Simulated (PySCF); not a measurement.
# Solver options tried on SnS

Aim: find out which solver settings change the answer for SnS.

Program: PySCF 2.14.0. Level of theory: method and basis as typed in the scripts. These are calculated values, not measurements.

6 further runs of the same task are left out: 6 that didn't finish.

### Step 1. Where the work starts

SnS: 2 atoms, charge 0, spin multiplicity 1.

Bond lengths: Sn1–S2 2.335 Å.

### Step 2. The run that the others are compared with

input.py

```python
from pyscf import gto, dft

mol = gto.M(
    atom='Sn 0 0 0; S 0 0 2.335',
    basis='lanl2dz',
    ecp={'Sn': 'lanl2dz', 'S': 'lanl2dz'},
    charge=0,
    spin=0,
    verbose=4,
)
mf = dft.RKS(mol, xc='olyp')
mf.kernel()
g = mf.nuc_grad_method()
g.grid_response = True
g.kernel()
mf.dip_moment()
print('orbital energies (hartree):', mf.mo_energy[..., max(0, mol.nelec[1]-3):mol.nelec[0]+3].round(4))
```

On the command line:

```bash
> python input.py
```

Its log is not repeated here.

In short: E(SCF) = -13.517687 Eh, 10 cycles, μ = 3.70 D, gradient on the second atom 0.0110 Eh/bohr.

The bond length is a typed value, not an optimised one.

### Step 3. Initial guess 1e

Run 1 changes initial guess: minao → 1e.

input.py, as its differences from that of step 2:

```diff
@@ -11,2 +11,3 @@
 mf = dft.RKS(mol, xc='olyp')
+mf.init_guess = '1e'
 mf.kernel()
```

On the command line:

```bash
> python input.py
```

The program printed (excerpt; [...] marks lines left out):

```text
[lines on the frontier levels of each cycle are left out]
PySCF version 2.14.0

[INPUT] verbose = 4
[INPUT] num. atoms = 2
[INPUT] num. electrons = 10
[INPUT] charge = 0
[INPUT] spin (= nelec alpha-beta = 2S) = 0
[INPUT] symmetry False subgroup None
[INPUT] Mole.unit = angstrom
[INPUT] Symbol           X                Y                Z      unit          X                Y                Z       unit  Magmom
[INPUT]  1 Sn     0.000000000000   0.000000000000   0.000000000000 AA    0.000000000000   0.000000000000   0.000000000000 Bohr   0.0
[INPUT]  2 S      0.000000000000   0.000000000000   2.335000000000 AA    0.000000000000   0.000000000000   4.412510500859 Bohr   0.0

nuclear repulsion = 5.43908054050535
number of shells = 8
number of NR pGTOs = 24
number of NR cGTOs = 16
basis = lanl2dz
ecp = {'Sn': 'lanl2dz', 'S': 'lanl2dz'}

******** <class 'pyscf.dft.rks.RKS'> ********
method = RKS
initial guess = 1e
damping factor = 0
level_shift factor = 0
DIIS = <class 'pyscf.scf.diis.CDIIS'>
diis_start_cycle = 1
diis_space = 8
diis_damp = 0
SCF conv_tol = 1e-09
SCF conv_tol_grad = None
SCF max_cycles = 50
direct_scf = True
direct_scf_tol = 1e-13
XC library pyscf.dft.libxc version 7.0.0
    S. Lehtola, C. Steigemann, M. J.T. Oliveira, and M. A.L. Marques.,  SoftwareX 7, 1–5 (2018)
XC functionals = olyp
    N. C. Handy and A. J. Cohen.,  Mol. Phys. 99, 403 (2001)
    C. Lee, W. Yang, and R. G. Parr.,  Phys. Rev. B 37, 785 (1988)
    B. Miehlich, A. Savin, H. Stoll, and H. Preuss.,  Chem. Phys. Lett. 157, 200 (1989)
radial grids:
    Treutler-Ahlrichs [JCP 102, 346 (1995); DOI:10.1063/1.469408] (M4) radial grids

becke partition: Becke, JCP 88, 2547 (1988); DOI:10.1063/1.454033
pruning grids: <function nwchem_prune>
grids dens level: 3
symmetrized grids: False
atomic radii adjust function: <function treutler_atomic_radii_adjust>
small_rho_cutoff = 0
Set gradient conv threshold to 3.16228e-05
Initial guess from hcore.
tot grids = 40840
init E= -10.8009369796532

cycle= 1 E= -5.31041990669123  delta_E= 5.49  |g|= 1.54  |ddm|= 8.71
cycle= 2 E= -8.43218442315592  delta_E= -3.12  |g|=  1.8  |ddm|= 11.6
cycle= 3 E= -12.5228655614367  delta_E= -4.09  |g|= 1.15  |ddm|= 8.48
cycle= 4 E= -12.9761314662325  delta_E= -0.453  |g|= 0.854  |ddm|= 1.06
cycle= 5 E= -13.0155345651721  delta_E= -0.0394  |g|= 0.877  |ddm|= 0.257
cycle= 6 E= -13.0941975205773  delta_E= -0.0787  |g|= 0.825  |ddm|= 0.189
cycle= 7 E= -13.3806199194063  delta_E= -0.286  |g|= 0.498  |ddm|= 0.739
cycle= 8 E= -13.487369373195  delta_E= -0.107  |g|= 0.244  |ddm|= 0.345
cycle= 9 E= -13.5172822998594  delta_E= -0.0299  |g|= 0.0286  |ddm|= 0.291
cycle= 10 E= -13.517608924015  delta_E= -0.000327  |g|= 0.0128  |ddm|= 0.0475
cycle= 11 E= -13.5176871462629  delta_E= -7.82e-05  |g|= 0.000467  |ddm|= 0.0133
cycle= 12 E= -13.5176872520834  delta_E= -1.06e-07  |g|= 9.81e-05  |ddm|= 0.000884
cycle= 13 E= -13.5176872566729  delta_E= -4.59e-09  |g|= 1.51e-05  |ddm|= 0.000124
cycle= 14 E= -13.5176872567872  delta_E= -1.14e-10  |g|= 7.44e-08  |ddm|= 1.73e-05
Extra cycle  E= -13.5176872567871  delta_E= 7.46e-14  |g|= 3.97e-07  |ddm|= 4.99e-07
converged SCF energy = -13.5176872567871

******** <class 'pyscf.grad.rks.Gradients'> for <class 'pyscf.dft.rks.RKS'> ********
unit = Eh/Bohr
grid_response = True
--------------- RKS gradients ---------------
         x                y                z
0 Sn    -0.0000000000    -0.0000000000    -0.0110367425
1 S     0.0000000000     0.0000000000     0.0110367425
----------------------------------------------
Dipole moment(X, Y, Z, Debye): -0.00000, -0.00000, -3.70208
orbital energies (hartree): [-0.2345 -0.2254 -0.2254 -0.1218 -0.1218 -0.0195]
```

It took 1.3 s on 1 thread, shared host.

This run: E(SCF) = -13.517687 Eh (no change), 14 cycles, μ = 3.70 D, gradient on the second atom 0.0110 Eh/bohr.

### Step 4. Initial guess sap

Run 2 changes initial guess: minao → sap.

input.py, as its differences from that of step 2:

```diff
@@ -11,2 +11,3 @@
 mf = dft.RKS(mol, xc='olyp')
+mf.init_guess = 'sap'
 mf.kernel()
```

On the command line:

```bash
> python input.py
```

The program printed:

```text
PySCF version 2.14.0

[INPUT] verbose = 4
[INPUT] num. atoms = 2
[INPUT] num. electrons = 10
[INPUT] charge = 0
[INPUT] spin (= nelec alpha-beta = 2S) = 0
[INPUT] symmetry False subgroup None
[INPUT] Mole.unit = angstrom
[INPUT] Symbol           X                Y                Z      unit          X                Y                Z       unit  Magmom
[INPUT]  1 Sn     0.000000000000   0.000000000000   0.000000000000 AA    0.000000000000   0.000000000000   0.000000000000 Bohr   0.0
[INPUT]  2 S      0.000000000000   0.000000000000   2.335000000000 AA    0.000000000000   0.000000000000   4.412510500859 Bohr   0.0

nuclear repulsion = 5.43908054050535
number of shells = 8
number of NR pGTOs = 24
number of NR cGTOs = 16
basis = lanl2dz
ecp = {'Sn': 'lanl2dz', 'S': 'lanl2dz'}

******** <class 'pyscf.dft.rks.RKS'> ********
method = RKS
initial guess = sap
damping factor = 0
level_shift factor = 0
DIIS = <class 'pyscf.scf.diis.CDIIS'>
diis_start_cycle = 1
diis_space = 8
diis_damp = 0
SCF conv_tol = 1e-09
SCF conv_tol_grad = None
SCF max_cycles = 50
direct_scf = True
direct_scf_tol = 1e-13
XC library pyscf.dft.libxc version 7.0.0
    S. Lehtola, C. Steigemann, M. J.T. Oliveira, and M. A.L. Marques.,  SoftwareX 7, 1–5 (2018)
XC functionals = olyp
    N. C. Handy and A. J. Cohen.,  Mol. Phys. 99, 403 (2001)
    C. Lee, W. Yang, and R. G. Parr.,  Phys. Rev. B 37, 785 (1988)
    B. Miehlich, A. Savin, H. Stoll, and H. Preuss.,  Chem. Phys. Lett. 157, 200 (1989)
radial grids:
    Treutler-Ahlrichs [JCP 102, 346 (1995); DOI:10.1063/1.469408] (M4) radial grids

becke partition: Becke, JCP 88, 2547 (1988); DOI:10.1063/1.454033
pruning grids: <function nwchem_prune>
grids dens level: 3
symmetrized grids: False
atomic radii adjust function: <function treutler_atomic_radii_adjust>
small_rho_cutoff = 0
Set gradient conv threshold to 3.16228e-05
Initial guess from superposition of atomic potentials (doi:10.1021/acs.jctc.8b01089)
This is the Gaussian fit version as described in doi:10.1063/5.0004046.
Found SAP basis sapgrasplarge

WARN: SAP basis coefficients must be equal or closeto total electronic charge: -66.0 !≃ 10
Check fails with value 56.0

WARN: HOMO 12.2872670552152 == LUMO 12.2872670552152

tot grids = 40840
init E= -5.32209773090054
  HOMO = -1.04943067620307  LUMO = -0.648611137656224  gap/eV = 10.90686
cycle= 1 E= -10.9223172165302  delta_E= -5.6  |g|=  1.9  |ddm|= 12.9

WARN: HOMO 0.113888312972958 == LUMO 0.113924950744833

cycle= 2 E= -5.34485297279162  delta_E= 5.58  |g|= 1.55  |ddm|= 8.63
  HOMO = -0.150675063272895  LUMO = 0.00097853131816894  gap/eV = 4.12670
cycle= 3 E= -12.3388559370449  delta_E= -6.99  |g|= 1.23  |ddm|= 8.26
  HOMO = -0.298891427670154  LUMO = -0.115148403724274  gap/eV = 4.99990
cycle= 4 E= -12.9498847048147  delta_E= -0.611  |g|= 0.976  |ddm|= 1.66
  HOMO = -0.289149029095163  LUMO = -0.107131555290163  gap/eV = 4.95295
cycle= 5 E= -12.9291634622462  delta_E= 0.0207  |g|= 0.969  |ddm|= 0.281
  HOMO = -0.289774145084734  LUMO = -0.106885114993987  gap/eV = 4.97666
cycle= 6 E= -12.9442961456431  delta_E= -0.0151  |g|= 0.959  |ddm|= 0.075
  HOMO = -0.282422423374778  LUMO = -0.151387829884571  gap/eV = 3.56563
cycle= 7 E= -13.4459772968815  delta_E= -0.502  |g|= 0.385  |ddm|= 1.09
  HOMO = -0.241569823929718  LUMO = -0.118104602099359  gap/eV = 3.35966
cycle= 8 E= -13.4695481213653  delta_E= -0.0236  |g|= 0.301  |ddm|= 0.273
  HOMO = -0.236142666263345  LUMO = -0.123592652532848  gap/eV = 3.06264
cycle= 9 E= -13.5029697372893  delta_E= -0.0334  |g|= 0.173  |ddm|= 0.168
  HOMO = -0.226257854048653  LUMO = -0.121575619729591  gap/eV = 2.84855
cycle= 10 E= -13.5174313878449  delta_E= -0.0145  |g|= 0.0226  |ddm|= 0.169
  HOMO = -0.225293184159011  LUMO = -0.121733695666259  gap/eV = 2.81800
cycle= 11 E= -13.5176871153678  delta_E= -0.000256  |g|= 0.000552  |ddm|= 0.0253
  HOMO = -0.225345526638253  LUMO = -0.121762947579339  gap/eV = 2.81863
cycle= 12 E= -13.5176872536431  delta_E= -1.38e-07  |g|= 6.57e-05  |ddm|= 0.0011
  HOMO = -0.225354823237155  LUMO = -0.121773011123914  gap/eV = 2.81860
cycle= 13 E= -13.5176872567217  delta_E= -3.08e-09  |g|= 1.08e-05  |ddm|= 0.000158
  HOMO = -0.225354051726569  LUMO = -0.121771532293853  gap/eV = 2.81862
cycle= 14 E= -13.5176872567871  delta_E= -6.53e-11  |g|= 3.78e-07  |ddm|= 1.56e-05
  HOMO = -0.22535395322489  LUMO = -0.121771549975468  gap/eV = 2.81862
Extra cycle  E= -13.5176872567852  delta_E= 1.88e-12  |g|= 2.01e-06  |ddm|= 2.63e-06
converged SCF energy = -13.5176872567852

******** <class 'pyscf.grad.rks.Gradients'> for <class 'pyscf.dft.rks.RKS'> ********
unit = Eh/Bohr
grid_response = True
--------------- RKS gradients ---------------
         x                y                z
0 Sn     0.0000000000     0.0000000000    -0.0110368414
1 S    -0.0000000000    -0.0000000000     0.0110368414
----------------------------------------------
Dipole moment(X, Y, Z, Debye):  0.00000,  0.00000, -3.70204
orbital energies (hartree): [-0.2345 -0.2254 -0.2254 -0.1218 -0.1218 -0.0195]
```

Run time: 1.3 s. Hardware: 1 thread, shared host.

Result: E(SCF) = -13.517687 Eh (no change), 14 cycles, μ = 3.70 D, gradient on the second atom 0.0110 Eh/bohr.

### Step 5. Comparison

```tsv
run	E(SCF) (hartree)	from base (eV)	cycles	gap (eV)	SCF dipole (D)
base	-13.517687	0	10	2.82	3.70
initial guess 1e	-13.517687	0.0000	14	2.82	3.70
initial guess sap	-13.517687	0.0000	14	2.82	3.70
```

Wall time on 1 thread, shared host, start-up included: base 1.2 s; initial guess 1e 1.3 s; initial guess sap 1.3 s.

Distance from each run's final energy (log10 hartree) by cycle:

```tsv
run	cycle 1	cycle 2	cycle 3	cycle 5	cycle 8	cycle 12
base	-0.1	0.1	-1.6	-2.3	-8.4	done
initial guess 1e	0.9	0.7	0.0	-0.3	-1.5	-8.3
initial guess sap	0.4	0.9	0.1	-0.2	-1.3	-8.5
```

**Reading.** No change of the SCF energy comes from initial guess 1e or initial guess sap. The base needs 10 cycles and the run with initial guess 1e needs 14.
